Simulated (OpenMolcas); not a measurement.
# Pd⁴⁺ among point charges: CASSCF and CASPT2 levels and susceptibility

How does a field of 4 point charges split the states of Pd⁴⁺, and what χT follows?

Program: OpenMolcas 26.06. Level of theory: state-averaged CASSCF and CASPT2, spin-orbit coupling by RASSI with atomic mean-field integrals. These are calculated values, not measurements, unless marked.

## 1. Starting point

```
Species                           : Pd⁴⁺ (palladium, Z = 46, 42 electrons)
Basis                             : ANO-RCC-VTZP [7s6p4d2f1g], 68 functions
Scalar Hamiltonian                : DKH2, point nucleus
Inactive shells                   : 1s 2s 2p 3s 3p 3d 4s 4p
Active space                      : 6 electrons in 5 orbitals (4d)
Some configurations of this space : 4d6
Orbitals                          : optimised for each spin and parity, averaged over all roots
```

Outer shells as boxes (Hund's rule):

4d6
```
4d [↑↓][↑ ][↑ ][↑ ][↑ ]
```

The ion sits among 4 point charges of -0.75 e arranged as a square (D4h), 1.97 Å from the ion.

Each step is its own input file, run in one work folder so that later steps find the files of earlier ones. Labels, J, g values, rates, χT and fits are worked out afterwards by a script from the matrices that RASSI stores. The input lists half of the charges; inversion (Group=XYZ) makes the rest.

## 2. Basis and integrals

a.inp reads:

```
&GATEWAY
Coord
1

Pd 0.0 0.0 0.0
Basis=ANO-RCC-VTZP
Group=XYZ
NoMove
AngMom=0.0 0.0 0.0
AMFI
XField
2 Angstrom 0
1.970000 0.000000 0.000000 -0.750000
0.000000 1.970000 0.000000 -0.750000
&SEWARD
```

Command:

```
OMP_NUM_THREADS=1 MOLCAS_MEM=1689 MOLCAS_PROJECT=a pymolcas a.inp > a.log
```

What it wrote:

```text
Basis set label: PD.ANO-RCC...7S6P4D2F1G.

      Electronic valence basis set:
      ------------------
      Associated Effective Charge  46.000000 au
      Associated Actual Charge     46.000000 au
      Nuclear Model: Point charge

      Shell  nPrim  nBasis  Cartesian Spherical Contaminant
         s      21       7        X
         p      18       6        X
         d      13       4                 X
         f       6       2                 X
         g       4       1                 X
                  Relativistic Douglas-Kroll-Hess integrals:
                    - DKH order of Hamiltonian: 2
                    - DKH order of Properties : 0
                  Atomic mean-field integrals
```

## 3. CASSCF: quintets of even parity, 5 roots

a.inp reads:

```
&RASSCF
FileOrb=start.orb
Symmetry=1
Spin=5
nActEl=6 0 0
Inactive=9 9
Ras2=5 0
CIRoot=5 5 1
SDav=5
CIMx=300
Iter=120 100
PrWF=0.3
OrbListing=Nothing
MaxOrb=0
>>> COPY $Project.JobIph JOB001
```

start.orb holds the contracted functions of the basis, ordered by shell, or the orbitals of the step before.

What it wrote, shortened:

```text
[...]
      Number of active orbitals                  5
[...]
      Spin quantum number                      2.0
[...]
      Active orbitals                            5   0
[...]
      Number of CSFs                             5
      Number of root(s) required                 5
[...]
      Convergence after  8 iterations
[...]
      Natural orbitals and occupation numbers for root  1
      sym 1:   1.000000   1.000000   2.000000   1.000000   1.000000
      Natural orbitals and occupation numbers for root  2
      sym 1:   2.000000   1.000000   1.000000   1.000000   1.000000
      Natural orbitals and occupation numbers for root  3
      sym 1:   1.000000   2.000000   1.000000   1.000000   1.000000
::    RASSCF root number  1 Total energy:  -5041.42669789
::    RASSCF root number  2 Total energy:  -5041.42348456
::    RASSCF root number  3 Total energy:  -5041.42348456
::    RASSCF root number  4 Total energy:  -5041.40597396
::    RASSCF root number  5 Total energy:  -5041.39539010
```

## 4. Reference wave functions, triplets of even parity, 45 roots

a.inp reads:

```
&RASSCF
FileOrb=start.orb
Symmetry=1
Spin=3
nActEl=6 0 0
Inactive=9 9
Ras2=5 0
CIRoot=45 45 1
SDav=45
CIMx=300
Iter=120 100
PrWF=0.3
OrbListing=Nothing
MaxOrb=0
>>> COPY $Project.JobIph JOB002
```

What it wrote, shortened:

```text
[...]
      Number of active orbitals                  5
[...]
      Spin quantum number                      1.0
[...]
      Active orbitals                            5   0
[...]
      Number of CSFs                            45
      Number of root(s) required                45
[...]
      Convergence after  7 iterations
[...]
      Natural orbitals and occupation numbers for root  1
      sym 1:   1.728862   1.220609   1.095296   1.557445   0.397787
      Natural orbitals and occupation numbers for root  2
      sym 1:   1.728862   1.557445   1.095296   1.220609   0.397787
      Natural orbitals and occupation numbers for root  3
      sym 1:   1.000003   1.741444   1.890889   1.000003   0.367661
::    RASSCF root number  1 Total energy:  -5041.33080176
::    RASSCF root number  2 Total energy:  -5041.33080176
::    RASSCF root number  3 Total energy:  -5041.32923553
[...]
::    RASSCF root number 27 Total energy:  -5041.28741851
::    RASSCF root number 28 Total energy:  -5041.28707692
::    RASSCF root number 29 Total energy:  -5041.28609401
::    RASSCF root number 30 Total energy:  -5041.28561965
```

## 5. CASSCF: singlets of even parity, 50 roots

a.inp reads:

```
&RASSCF
FileOrb=start.orb
Symmetry=1
Spin=1
nActEl=6 0 0
Inactive=9 9
Ras2=5 0
CIRoot=50 50 1
SDav=50
CIMx=300
Iter=120 100
PrWF=0.3
OrbListing=Nothing
MaxOrb=0
>>> COPY $Project.JobIph JOB003
```

What it wrote, shortened:

```text
[...]
      Number of active orbitals                  5
[...]
      Spin quantum number                      0.0
[...]
      Active orbitals                            5   0
[...]
      Number of CSFs                            50
      Number of root(s) required                50
[...]
      Convergence after  7 iterations
[...]
      Natural orbitals and occupation numbers for root  1
      sym 1:   1.005735   1.369448   1.973371   1.005735   0.645711
      Natural orbitals and occupation numbers for root  2
      sym 1:   1.272044   1.000899   1.986070   1.000899   0.740088
      Natural orbitals and occupation numbers for root  3
      sym 1:   1.557878   1.233156   1.016393   1.753115   0.439458
::    RASSCF root number  1 Total energy:  -5041.28479790
::    RASSCF root number  2 Total energy:  -5041.28443144
::    RASSCF root number  3 Total energy:  -5041.28250780
[...]
::    RASSCF root number 27 Total energy:  -5041.22692032
::    RASSCF root number 28 Total energy:  -5041.21804346
::    RASSCF root number 29 Total energy:  -5041.21804346
::    RASSCF root number 30 Total energy:  -5041.21223462
```

## 6. State interaction with spin-orbit coupling

a.inp reads:

```
&RASSI
NrOfJobIphs=3 5 45 50
1 2 3 4 5
1 2 3 4 5 6 7 8 9 10 11 12 13 14 15 16 17 18 19 20 21 22 23 24 25 26 27
28 29 30 31 32 33 34 35 36 37 38 39 40 41 42 43 44 45
1 2 3 4 5 6 7 8 9 10 11 12 13 14 15 16 17 18 19 20 21 22 23 24 25 26 27
28 29 30 31 32 33 34 35 36 37 38 39 40 41 42 43 44 45 46 47 48 49 50
IphNames
JOB001
JOB002
JOB003
EJob
SpinOrbit
DIPRint=1.0
SOCoupling=1000.0
Subsets=2
Property=9
'ANGMOM' 1 'ANGMOM' 2 'ANGMOM' 3 'MLTPL  1' 1 'MLTPL  1' 2 'MLTPL  1' 3
'AMFI' 1 'AMFI' 2 'AMFI' 3
SOProperty=3
'ANGMOM' 1 'ANGMOM' 2 'ANGMOM' 3
```

What it wrote, shortened:

```text
SPIN-FREE ENERGIES:
  (Shifted by EMIN (a.u.) =      -5041.4266978944)
 SF State       Relative EMIN(au)   Rel lowest level(eV)    D:o, cm**(-1)      L_eff
     1             0.0000000000        0.0000000000              0.0000         2.0
     2             0.0032133325        0.0874392310            705.2450         2.0
     3             0.0032133325        0.0874392310            705.2450         2.0
     4             0.0207239322        0.5639269235           4548.3774         2.0
     5             0.0313077987        0.8519286031           6871.2676         2.0
     6             0.0958961350        2.6094667687          21046.7689         4.7
     7             0.0958961350        2.6094667687          21046.7689         4.7
     8             0.0974623672        2.6520861186          21390.5171         4.6
     9             0.0997100678        2.7132491667          21883.8304         4.6
    10             0.1004284574        2.7327975446          22041.4987         4.8
[...]
Eigenvalues of complex Hamiltonian:
   -----------------------------------
  (Shifted by EMIN (a.u.) =      -5041.4266978944)
 SO State       Relative EMIN(au)   Rel lowest level(eV)    D:o, cm**(-1)     J-value
     1            -0.0088456687        0.0000000000              0.0000         4.0
     2            -0.0084016930        0.0120811924             97.4414         3.8
     3            -0.0084016930        0.0120811924             97.4414         3.8
     4            -0.0069894746        0.0505096130            407.3875         3.4
     5            -0.0068679921        0.0538153203            434.0498         3.4
     6            -0.0035760697        0.1433930925           1156.5433         2.5
     7            -0.0035760697        0.1433930925           1156.5433         2.5
     8             0.0030403929        0.3234362112           2608.6890         1.9
     9             0.0032384429        0.3288254266           2652.1559         1.8
    10             0.0032522382        0.3292008162           2655.1836         2.6
    11             0.0032522382        0.3292008162           2655.1836         2.6
[...]
```

These steps took 27 s in all on 1 thread of Arm Neoverse V1, shared host.

States without spin-orbit coupling:

```tsv
state	degeneracy	E (cm-1)	free-ion L (%)
5A1	1	0	D (100)
5E	2	705	D (100)
5B2	1	4548	D (100)
5B1	1	6871	D (100)
3E	2	21047	H (82)
3A2	1	21391	H (73)
3B2	1	21884	H (67)
3E	2	22041	H (82)
3A1	1	22292	H (88)
3B1	1	23220	H (77)
3A2	1	23348	H (80)
3E	2	23364	H (80)
3B2	1	24837	F (63)
3E	2	24971	P (41)
3B1	1	25604	F (74)
3E	2	25885	F (35)
3A2	1	26285	P (67)
3E	2	27191	F (71)
3A2	1	27708	F (57)
3A1	1	27755	G (93)
3E	2	29032	G (57)
3B2	1	29264	G (62)
3E	2	30568	G (64)
3A1	1	30643	G (86)
```

With spin-orbit coupling:

| E (cm-1) | Degeneracy | Label | 2S+1 | g |
| --- | --- | --- | --- | --- |
| 0.0 | 1 | A1 | 5 |  |
| 97.4 | 2 | E | 5 | 0.00 0.00 3.48 |
| 407.4 | 1 | B2 | 5 |  |
| 434.0 | 1 | B1 | 5 |  |
| 1157 | 2 | E | 5 | 0.00 0.00 9.88 |
| 2609 | 1 | B2 | 5 |  |
| 2652 | 1 | B1 | 5 |  |
| 2655 | 2 | E | 5 | 0.00 0.00 3.52 |
| 2656 | 1 | A2 | 5 |  |
| 3805 | 2 | E | 5 | 0.00 0.00 4.87 |
| 3819 | 1 | A1 | 5 |  |
| 4965 | 1 | A2 | 5 |  |
| 4971 | 1 | A1 | 5 |  |
| 5988 | 2 | E | 5 | 0.00 0.00 6.46 |
| 6356 | 1 | B2 | 5 |  |
| 8575 | 1 | B1 | 5 |  |
| 8816 | 2 | E | 5 | 0.00 0.00 1.48 |
| 9315 | 1 | A1 | 5 |  |
| 9330 | 1 | A2 | 5 |  |
| 20859 | 1 | B1 | 3 |  |
| 20951 | 2 | E | 3 | 0.00 0.00 1.01 |
| 20963 | 1 | A1 | 3 |  |
| 21661 | 1 | B2 | 3 |  |
| 22080 | 1 | B1 | 3 |  |

The table of states holds 24 of 76 computed; the rest, higher up, is left out. Principal g values are given for doublets only; a zero marks a field direction without first-order Zeeman splitting.

Powder χT (cm³ K/mol): 0.16 at 2 K, 0.40 at 5 K, 0.79 at 10 K, 1.58 at 20 K, 3.41 at 50 K, 4.45 at 100 K, 4.78 at 150 K, 4.96 at 200 K, 5.06 at 250 K, 5.13 at 300 K.

Orbitals of the lowest block (energies include the constant potential of the surroundings):

```tsv
shell	space	energy (hartree)	mean occupation	⟨r²⟩ (bohr²)
1s	inactive	-900.4563	2.000	0.00133
2s	inactive	-135.7898	2.000	0.0224
2p	inactive	-121.7224	6.000	0.0177
3s	inactive	-26.9644	2.000	0.163
3p	inactive	-22.2070	6.000	0.165
3d	inactive	-14.6293	10.000	0.151
4s	inactive	-5.1902	2.000	0.994
4p	inactive	-3.6957	6.000	1.18
4d	RAS2		6.000	1.85
```

(Continued in part 2 of 2.)
